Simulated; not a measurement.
# RbVF3: a scan of the volume

This session on RbVF3 sets out to follow the energy without spin against volume.

Computed with an electronic-structure code (DFT PBEsol, scalar-relativistic, plane waves, PAW, unless a step's input says otherwise).

**1. The system as given**

It takes space group Pm-3m (No. 221, cubic). The conventional cell has a = 4.182 Å, b = 4.182 Å, c = 4.182 Å, α = 90.00°, β = 90.00°, γ = 90.00°. Rb (site symmetry m-3m) is surrounded by 12 F at 2.96 Å. V (site symmetry m-3m) has 6 F at 2.09 Å as nearest neighbours. Around F (site symmetry 4/mmm) lie 2 V at 2.09 Å and 4 Rb at 2.96 Å.

As a file:

```cif
data_structure
_symmetry_space_group_name_H-M 'Pm-3m'
_symmetry_Int_Tables_number 221
_cell_length_a 4.1820
_cell_length_b 4.1820
_cell_length_c 4.1820
_cell_angle_alpha 90.000
_cell_angle_beta 90.000
_cell_angle_gamma 90.000
_cell_volume 73.14
loop_
_atom_site_label
_atom_site_type_symbol
_atom_site_symmetry_multiplicity
_atom_site_Wyckoff_symbol
_atom_site_fract_x
_atom_site_fract_y
_atom_site_fract_z
_atom_site_occupancy
Rb1 Rb 1 a 0.00000 0.00000 0.00000 1
V1 V 1 b 0.50000 0.50000 0.50000 1
F1 F 3 c 0.50000 0.50000 0.00000 1
```

The structure comes from the Crystallography Open Database; it is used as listed.

**2. The base run, which the others are set against**

Contents of input.yaml:

```yaml
crystal:
  lattice:
    - [4.182, 0.0, 0.0]
    - [0.0, 4.182, 0.0]
    - [0.0, 0.0, 4.182]
  atoms:
    - { symbol: Rb, position: [0.0, 0.0, 0.0] }
    - { symbol: V, position: [0.5, 0.5, 0.5], spin: 2.44 }
    - { symbol: F, position: [0.5, 0.5, 0.0] }
    - { symbol: F, position: [0.0, 0.5, 0.5] }
    - { symbol: F, position: [0.5, 0.0, 0.5] }
basis:
  ecutwfc: 420
kpoints:
  mp_grid: { grid: [8, 8, 8] }
hamiltonian:
  xc: pbesol
scf:
  occupations: { method: gaussian, width: 0.02 }
output:
  forces: true
  stress: true
  eigenvalues: true
  populations: true
magnetization:
  spin_polarized: true
```

It was run beforehand and gave: -1701.6259 eV/atom at zero smearing, pressure -1.64 GPa, largest force 0.000 eV/Å, gap on the mesh 0.57 eV, site moments V +2.22 μB, in 10 SCF cycles and 13 s.

**3. V/V0 = 0.8, start: no spin polarisation**

Contents of input.yaml:

```yaml
crystal:
  lattice:
    - [3.8822249004, 0.0, 0.0]
    - [0.0, 3.8822249004, 0.0]
    - [0.0, 0.0, 3.8822249004]
  atoms:
    - { symbol: Rb, position: [0.0, 0.0, 0.0] }
    - { symbol: V, position: [0.5, 0.5, 0.5] }
    - { symbol: F, position: [0.5, 0.5, 0.0] }
    - { symbol: F, position: [0.0, 0.5, 0.5] }
    - { symbol: F, position: [0.5, 0.0, 0.5] }
basis:
  ecutwfc: 420
kpoints:
  mp_grid: { grid: [8, 8, 8] }
hamiltonian:
  xc: pbesol
scf:
  occupations: { method: gaussian, width: 0.02 }
output:
  forces: true
  stress: true
  eigenvalues: true
```

Launch:

```bash
dft run input.yaml --threads 1 --pin off --max-ram 2560MiB --backend cpu --events-out ev --progress --plain --runs-dir out
```

The log of the run, cut to the lines that bear on the results:

```text
Warning: RAYON_NUM_THREADS=1 ignored (pool sized by the plan → 1); use --threads N
[...]
Pseudopotentials: kind: paw
Pseudopotential: Rb, paw, valence charge 9, recommended cutoff 420 eV (normal), Rb.paw
Pseudopotential: V, paw, valence charge 13, recommended cutoff 420 eV (normal), V.paw
Pseudopotential: F, paw, valence charge 7, recommended cutoff 420 eV (normal), F.paw
Functional definition: PBEsol
[...]
Crystal: 5 atoms, lattice volume = 58.512 Å³
Basis set: ecut = 420 eV, 1189 PW (Γ), exchange–correlation on 54×54×54 points (8 copies of the dense FFT grid, shifted against one another)
Bands: 27, of which v1, the nominal top of the filled ones, is band 22 counted from 1 (21 counted from 0)
Symmetry: 48 space group operations
Space group: Pm-3m (ITA 221), of the structure as read, at distance tolerance 3.9e-5 Å
k-points: 35 of 512
[...]
SCF iter   1: F=—  HF=-8506.354868 eV  |F-HF|=—  |Δ(HF+E_count)|=         —  Δρ=1.67e-2  dr2=9.81e-2  ethr=1.77e-3  ⟨swp⟩=6.4  Hψ=4026  notcnv=0
[...]
SCF iter   9: F=-8506.325774 eV  HF=-8506.325774 eV  |F-HF|=6.38e-8  |Δ(HF+E_count)|=   7.72e-8  Δρ=1.28e-5  dr2=8.33e-8  ethr=2.33e-10  ⟨swp⟩=6.0  Hψ=4354  notcnv=0
[...]
SCF converged after 9 iterations
Free energy (F): -8506.325774 eV
[...]
E sigma→0 (E₀):  -8506.323941 eV
Entropy (-TS):   -0.003667 eV (-0.733 meV/atom)
Fermi energy:    13.343696 eV
[...]
--- Forces (eV/Å), atoms counted from 1 ---
  atom   1  Rb     0.00000000     0.00000000     0.00000000
  atom   2  V     -0.00000000    -0.00000000    -0.00000000
  atom   3  F      0.00000000     0.00000000    -0.00000000
  atom   4  F      0.00000000    -0.00000000    -0.00000000
  atom   5  F      0.00000000    -0.00000000    -0.00000000
[...]
--- Stress (GPa, compression-positive) ---
       18.393181       0.000000      -0.000000
        0.000000      18.393181       0.000000
        0.000000       0.000000      18.393181
  P = ⅓ Tr σ = 18.3932 GPa (183.932 kbar)
--- Band table (eV; the first three rows and the last of 35) ---
  k-point 0: bands = ["-51.4253", "-25.5572", "-25.5572", "-25.5572", "-15.9735", "-13.9957", "-13.9535", "-13.9535", "-0.0178", "-0.0178", "-0.0178", "4.0275", "4.0275", "4.0275", "4.9214", "4.9214", "4.9214", "5.5678", "5.5678", "5.5678", "12.2994", "12.2994", "12.2994", "14.1748", [...]
[...]
```

Run time: 3.8 s. Hardware: 1 thread of Arm Neoverse V1, shared host; peak memory 0.34 GiB.

Read-out: -1701.2648 eV/atom at zero smearing, pressure 18.39 GPa and no gap on the mesh.

**4. V/V0 = 0.86, start: no spin polarisation**

input.yaml: that of step 3 with these lines changed.

```diff
@@ -2,5 +2,5 @@
   lattice:
-    - [3.8822249004, 0.0, 0.0]
-    - [0.0, 3.8822249004, 0.0]
-    - [0.0, 0.0, 3.8822249004]
+    - [3.9769504397, 0.0, 0.0]
+    - [0.0, 3.9769504397, 0.0]
+    - [0.0, 0.0, 3.9769504397]
   atoms:
```

Launch:

```bash
dft run input.yaml --threads 1 --pin off --max-ram 2560MiB --backend cpu --events-out ev --progress --plain --runs-dir out
```

The log of the run, cut to the lines that bear on the results:

```text
Warning: RAYON_NUM_THREADS=1 ignored (pool sized by the plan → 1); use --threads N
[...]
Pseudopotentials: kind: paw
Pseudopotential: Rb, paw, valence charge 9, recommended cutoff 420 eV (normal), Rb.paw
Pseudopotential: V, paw, valence charge 13, recommended cutoff 420 eV (normal), V.paw
Pseudopotential: F, paw, valence charge 7, recommended cutoff 420 eV (normal), F.paw
Functional definition: PBEsol
[...]
Crystal: 5 atoms, lattice volume = 62.900 Å³
Basis set: ecut = 420 eV, 1237 PW (Γ), exchange–correlation on 54×54×54 points (8 copies of the dense FFT grid, shifted against one another)
Bands: 27, of which v1, the nominal top of the filled ones, is band 22 counted from 1 (21 counted from 0)
Symmetry: 48 space group operations
Space group: Pm-3m (ITA 221), of the structure as read, at distance tolerance 4.0e-5 Å
k-points: 35 of 512
[...]
SCF iter   1: F=—  HF=-8506.708048 eV  |F-HF|=—  |Δ(HF+E_count)|=         —  Δρ=1.64e-2  dr2=1.05e-1  ethr=1.77e-3  ⟨swp⟩=6.3  Hψ=3978  notcnv=0
[...]
SCF iter  10: F=-8506.676833 eV  HF=-8506.676833 eV  |F-HF|=2.62e-10  |Δ(HF+E_count)|=   5.18e-8  Δρ=1.54e-6  dr2=4.02e-10  ethr=2.33e-10  ⟨swp⟩=7.3  Hψ=3512  notcnv=0
[...]
SCF converged after 10 iterations
Free energy (F): -8506.676833 eV
[...]
E sigma→0 (E₀):  -8506.674969 eV
Entropy (-TS):   -0.003727 eV (-0.745 meV/atom)
Fermi energy:    12.113316 eV
[...]
--- Forces (eV/Å), atoms counted from 1 ---
  atom   1  Rb     0.00000000     0.00000000    -0.00000000
  atom   2  V      0.00000000    -0.00000000    -0.00000000
  atom   3  F      0.00000000    -0.00000000    -0.00000000
  atom   4  F      0.00000000    -0.00000000    -0.00000000
  atom   5  F      0.00000000    -0.00000000     0.00000000
[...]
--- Stress (GPa, compression-positive) ---
        7.890107       0.000000       0.000000
        0.000000       7.890107       0.000000
        0.000000       0.000000       7.890107
  P = ⅓ Tr σ = 7.8901 GPa (78.901 kbar)
--- Band table (eV; the first three rows and the last of 35) ---
[... band rows left out ...]
[...]
```

It took 4.3 s on 1 thread of Arm Neoverse V1, shared host; peak memory 0.35 GiB.

This run gives -1701.3350 eV/atom at zero smearing, pressure 7.89 GPa and no gap on the mesh.

**5. V/V0 = 0.92, start: no spin polarisation**

input.yaml: that of step 4 with these lines changed.

```diff
@@ -2,5 +2,5 @@
   lattice:
-    - [3.9769504397, 0.0, 0.0]
-    - [0.0, 3.9769504397, 0.0]
-    - [0.0, 0.0, 3.9769504397]
+    - [4.0673664712, 0.0, 0.0]
+    - [0.0, 4.0673664712, 0.0]
+    - [0.0, 0.0, 4.0673664712]
   atoms:
@@ -23 +23,5 @@
   eigenvalues: true
+  write_density: true
+  write_potential: true
+  elf: true
+  volumetric_format: npy
```

Launch:

```bash
dft run input.yaml --threads 1 --pin off --max-ram 2560MiB --backend cpu --events-out ev --progress --plain --runs-dir out
```

The log of the run, cut to the lines that bear on the results:

```text
[...]
SCF converged after 9 iterations
Free energy (F): -8506.788206 eV
[...]
E sigma→0 (E₀):  -8506.786266 eV
Entropy (-TS):   -0.003879 eV (-0.776 meV/atom)
Fermi energy:    11.028108 eV
[...]
--- Forces (eV/Å), atoms counted from 1 ---
  atom   1  Rb    -0.00000000     0.00000000    -0.00000000
  atom   2  V      0.00000000     0.00000000     0.00000000
  atom   3  F     -0.00000000    -0.00000000     0.00000000
  atom   4  F      0.00000000    -0.00000000    -0.00000000
  atom   5  F     -0.00000000    -0.00000000    -0.00000000
[...]
--- Stress (GPa, compression-positive) ---
        0.705973      -0.000000       0.000000
       -0.000000       0.705973       0.000000
        0.000000       0.000000       0.705973
  P = ⅓ Tr σ = 0.7060 GPa (7.060 kbar)
--- Band table (eV; the first three rows and the last of 35) ---
  k-point 0: bands = ["-53.7335", "-27.7931", "-27.7931", "-27.7931", "-17.6552", "-15.5798", "-15.3324", "-15.3324", "-1.7836", "-1.7836", "-1.7836", "2.3666", "2.3666", "2.3666", "3.4563", "3.4563", "3.4563", "3.8570", "3.8570", "3.8570", "10.2623", "10.2623", "10.2623", "11.6273", [...]
[...]
```

Run time: 5.5 s. Hardware: 1 thread of Arm Neoverse V1, shared host; peak memory 0.36 GiB.

Density in a lattice plane of the grid's cell (edges 4.07 and 4.07 Å, at 0.500 of the third edge), which holds V and F.

Ten even steps from '0' (0.02 e/Å³) to '9' (15.14 e/Å³):
```
000000000135653100000000
000000000113331100000000
000000000001110000000000
000000000000000000000000
000000000000000000000000
000000000000000000000000
110000000011211000000001
332100000134543100000123
653100001257875210000135
874200001368986310000247
653100001257875210000135
332100000134543100000123
110000000011211000000001
000000000000000000000000
000000000000000000000000
000000000000000000000000
000000000001110000000000
000000000113331100000000
000000000135653100000000
000000000247874200000000
```
Columns run along the first of these edges and rows up along the second, over one cell in 24 and 20 even steps from the bottom left corner. Atoms in the plane (fractional): V at (0.50, 0.50), F at (0.50, 0.00), F at (0.00, 0.50).

ELF in the same plane.

Ten even steps from '0' (0.00) to '9' (0.81):
```
000002579998789997520000
000001368999999986310000
000000136899999863100000
211000012355655321000011
554210001111111110001245
887531001111111110013578
999852112455555421125899
999973114788888741137999
789984114799899741148998
578985114788888741158987
789984114799899741148998
999973114788888741137999
999852112455555421125899
887531001111111110013578
554210001111111110001245
211000012355655321000011
000000136899999863100000
000001368999999986310000
000002579998789997520000
000002589986568998520000
```
Columns run along the first of these edges and rows up along the second, over one cell in 24 and 20 even steps from the bottom left corner. Atoms in the plane (fractional): V at (0.50, 0.50), F at (0.50, 0.00), F at (0.00, 0.50).

Both are smooth fields of the valence electrons: close to the nuclei they are not physical.

Maxima of ELF outside the ion cores: 0.82 in the shell around F, 0.6 Å from F.

Result: -1701.3573 eV/atom at zero smearing, pressure 0.71 GPa and no gap on the mesh.

(Part 1 of 2 ends here.)
